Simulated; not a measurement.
**C3H8Si: reading failed and doubtful runs**

Aim: try 3 inputs for C3H8Si as typed, read how each ends, and find what has to change.

Computed with an electronic-structure code, Gaussian basis. Level: the settings change from run to run.

## (1) The molecule

The structure was relaxed beforehand with PBE0-D4 in a triple-zeta def2 set.

SMILES `[SiH3]C1CC1`, 12 atoms, charge 0, spin multiplicity 1.

Atoms are counted from 1 here; the program's logs count them from 0.

Bond lengths: Si1–C2 1.853 Å, Si1–H5 1.489 Å, Si1–H6 1.489 Å, Si1–H7 1.490 Å, C2–C3 1.509 Å, C2–C4 1.509 Å, C2–H8 1.086 Å, C3–C4 1.490 Å, C3–H9 1.084 Å, C3–H10 1.083 Å, C4–H11 1.084 Å, C4–H12 1.083 Å. Angles: C2–Si1–H5 111.6°, C2–Si1–H6 111.6°, C2–Si1–H7 108.2°, H5–Si1–H6 108.1°, H5–Si1–H7 108.7°, H6–Si1–H7 108.7°, Si1–C2–C3 119.9°, Si1–C2–C4 119.9°, Si1–C2–H8 116.0°, C3–C2–C4 59.2°, C3–C2–H8 115.0°, C4–C2–H8 115.0°, C2–C3–C4 60.4°, C2–C3–H9 118.2°, C2–C3–H10 117.5°, C4–C3–H9 118.0°, C4–C3–H10 118.2°, H9–C3–H10 114.2° and more.

## (2) Input 1

Contents of in.yaml:

```yaml
crystal:
  periodic: [false, false, false]
  atoms:
    - {symbol: Si, position_ang: [-0.980197, 1.224272, -0.539739]}
    - {symbol: C, position_ang: [-0.371591, -0.243277, 0.413234]}
    - {symbol: C, position_ang: [1.086644, -0.344688, 0.786206]}
    - {symbol: C, position_ang: [0.528977, -1.252314, -0.255107]}
    - {symbol: H, position_ang: [-2.203110, 0.898362, -1.323709]}
    - {symbol: h, position_ang: [-1.298209, 2.366972, 0.359964]}
    - {symbol: H, position_ang: [0.093247, 1.644812, -1.483440]}
    - {symbol: H, position_ang: [-1.061866, -0.656391, 1.142951]}
    - {symbol: H, position_ang: [1.753608, 0.448168, 0.467101]}
    - {symbol: H, position_ang: [1.327810, -0.764902, 1.754791]}
    - {symbol: H, position_ang: [0.814297, -1.080503, -1.286785]}
    - {symbol: H, position_ang: [0.387389, -2.295611, -0.001368]}
basis:
  gaussian: {orbitals: def2-TZVPP, fitting: {mean_field: cc-pVTZ-jkfit}, final_grid: {core_spheres: 8, valence_spheres: 7, degree: 23}}
hamiltonian: {xc: {name: HF}}
accuracy: high
output: {forces: true}
```

Started as:

```sh
$ dft run in.yaml --threads 2 --pin off --events-out ev --progress --plain --max-ram 4352MiB
```

The log of the run:

```text
Error: YAML parse error: error: line 9 column 16: `h` is not an element symbol (H … Og, case-exact)
  --> <input>:9:16
   |
 7 |     - {symbol: C, position_ang: [0.528977, -1.252314, -0.255107]}
 8 |     - {symbol: H, position_ang: [-2.203110, 0.898362, -1.323709]}
 9 |     - {symbol: h, position_ang: [-1.298209, 2.366972, 0.359964]}
   |                ^ `h` is not an element symbol (H … Og, case-exact)
10 |     - {symbol: H, position_ang: [0.093247, 1.644812, -1.483440]}
11 |     - {symbol: H, position_ang: [-1.061866, -0.656391, 1.142951]}
   |
```

Run time: 0.05 s. Hardware: 2 threads of AMD EPYC 7B13, shared host.

What is wrong: Refused before any calculation. An element symbol is wrong. To mend it, correct the symbol.

## (3) Input 2

Contents of in.yaml:

```yaml
crystal:
  periodic: [false, false, false]
  atoms:
    - {symbol: Si, position_ang: [-0.980197, 1.224272, -0.539739]}
    - {symbol: C, position_ang: [-0.371591, -0.243277, 0.413234]}
    - {symbol: C, position_ang: [1.086644, -0.344688, 0.786206]}
    - {symbol: C, position_ang: [0.528977, -1.252314, -0.255107]}
    - {symbol: H, position_ang: [-2.203110, 0.898362, -1.323709]}
    - {symbol: H, position_ang: [-1.298209, 2.366972, 0.359964]}
    - {symbol: H, position_ang: [0.093247, 1.644812, -1.483440]}
    - {symbol: H, position_ang: [-1.061866, -0.656391, 1.142951]}
    - {symbol: H, position_ang: [1.753608, 0.448168, 0.467101]}
    - {symbol: H, position_ang: [1.327810, -0.764902, 1.754791]}
    - {symbol: H, position_ang: [0.814297, -1.080503, -1.286785]}
    - {symbol: H, position_ang: [0.387389, -2.295611, -0.001368]}
basis:
  gaussian: {orbitals: def2-SVP}
hamiltonian: {xc: {name: r2SCAN50}, dispersion: d3bj}
kpoints: {mp_grid: {grid: [2, 2, 2]}}
```

The command is unchanged.

The log of the run:

```text
Error: invalid value for `basis.gaussian`: such a run doesn't read kpoints; remove what it names
```

Wall time 0.05 s (2 threads of AMD EPYC 7B13, shared host).

What is wrong: Refused before any calculation. The input holds a key that doesn't belong there. 

## (4) Input 3

Contents of in.yaml:

```yaml
crystal:
  periodic: [false, false, false]
  atoms:
    - {symbol: Si, position_ang: [-1.852304, 2.313540, -1.019958]}
    - {symbol: C, position_ang: [-0.702205, -0.459727, 0.780899]}
    - {symbol: C, position_ang: [2.053460, -0.651366, 1.485715]}
    - {symbol: C, position_ang: [0.999622, -2.366531, -0.482082]}
    - {symbol: H, position_ang: [-4.163277, 1.697658, -2.501449]}
    - {symbol: H, position_ang: [-2.453261, 4.472930, 0.680233]}
    - {symbol: H, position_ang: [0.176211, 3.108246, -2.803296]}
    - {symbol: H, position_ang: [-2.006638, -1.240399, 2.159866]}
    - {symbol: H, position_ang: [3.313841, 0.846915, 0.882693]}
    - {symbol: H, position_ang: [2.509198, -1.445457, 3.316076]}
    - {symbol: H, position_ang: [1.538798, -2.041856, -2.431672]}
    - {symbol: H, position_ang: [0.732060, -4.338078, -0.002585]}
basis:
  gaussian: {orbitals: def2-SVPD}
hamiltonian: {xc: {name: HSE06}, dispersion: d3bjatm}
accuracy: high
```

Same command.

The log of the run, shortened:

```text
Functional definition: HSE06
  name "HSE06"
  cite "Heyd, Scuseria & Ernzerhof, J. Chem. Phys. 118, 8207 (2003) doi:10.1063/1.1564060"
  cite "Krukau, Vydrov, Izmaylov & Scuseria, J. Chem. Phys. 125, 224106 (2006) doi:10.1063/1.2404663"
  cite "Heyd & Scuseria, J. Chem. Phys. 120, 7274 (2004) doi:10.1063/1.1668634"
  cite "Ernzerhof & Perdew, J. Chem. Phys. 109, 3313 (1998) doi:10.1063/1.476928"
  cite "Perdew, Burke & Ernzerhof, Phys. Rev. Lett. 77, 3865 (1996) doi:10.1103/PhysRevLett.77.3865"
  parent pbe
[...]
  # The whole range is PBE's own exchange, as in plane waves. The composition of these papers is wPBEh.
[...]
3239 factors; integrals over basis functions are off by at most 6.6e-9 eV
225 factors; integrals over basis functions are off by at most 1.8e-9 eV
[...]
mean field -11062.31845743 eV, -406.5327050016 hartree, gradient 4.3e-8 eV, S^2 0.000000; 6 other end points of the search recorded, 0 dependent functions left out
reference -11062.31846408 eV, -406.5327052463 hartree; 20, 20 occupied and 128, 128 virtual orbitals, 3239 factors
Total energy: -11062.48846100 eV, -406.5389525178 hartree
```

It took 19 s on 2 threads of AMD EPYC 7B13, shared host; peak memory 0.72 GiB.

Diagnosis: The run converged, but a converged run isn't a right one. The coordinates are in bohr but typed as ångström. The shortest distance is 2.05 Å (C3–H10), against 1.08 Å in the relaxed molecule. Its energy is no property of the relaxed molecule. Fix: take the coordinates from the file in ångström.

## (5) How the tries ended

```
input              level      ended                                              cause    time
    1      HF/def2-TZVPP    refused                         an element symbol is wrong  0.05 s
    2  r2SCAN50/def2-SVP    refused    the input holds a key that doesn't belong there  0.05 s
    3    HSE06/def2-SVPD  converged  the coordinates are in bohr but typed as ångström    19 s
```

2 refused, 1 converged. A refusal costs next to no computing time. The dangerous case is the input that converges on a wrong geometry, charge, spin, basis or grid: often only a look at the input shows it.
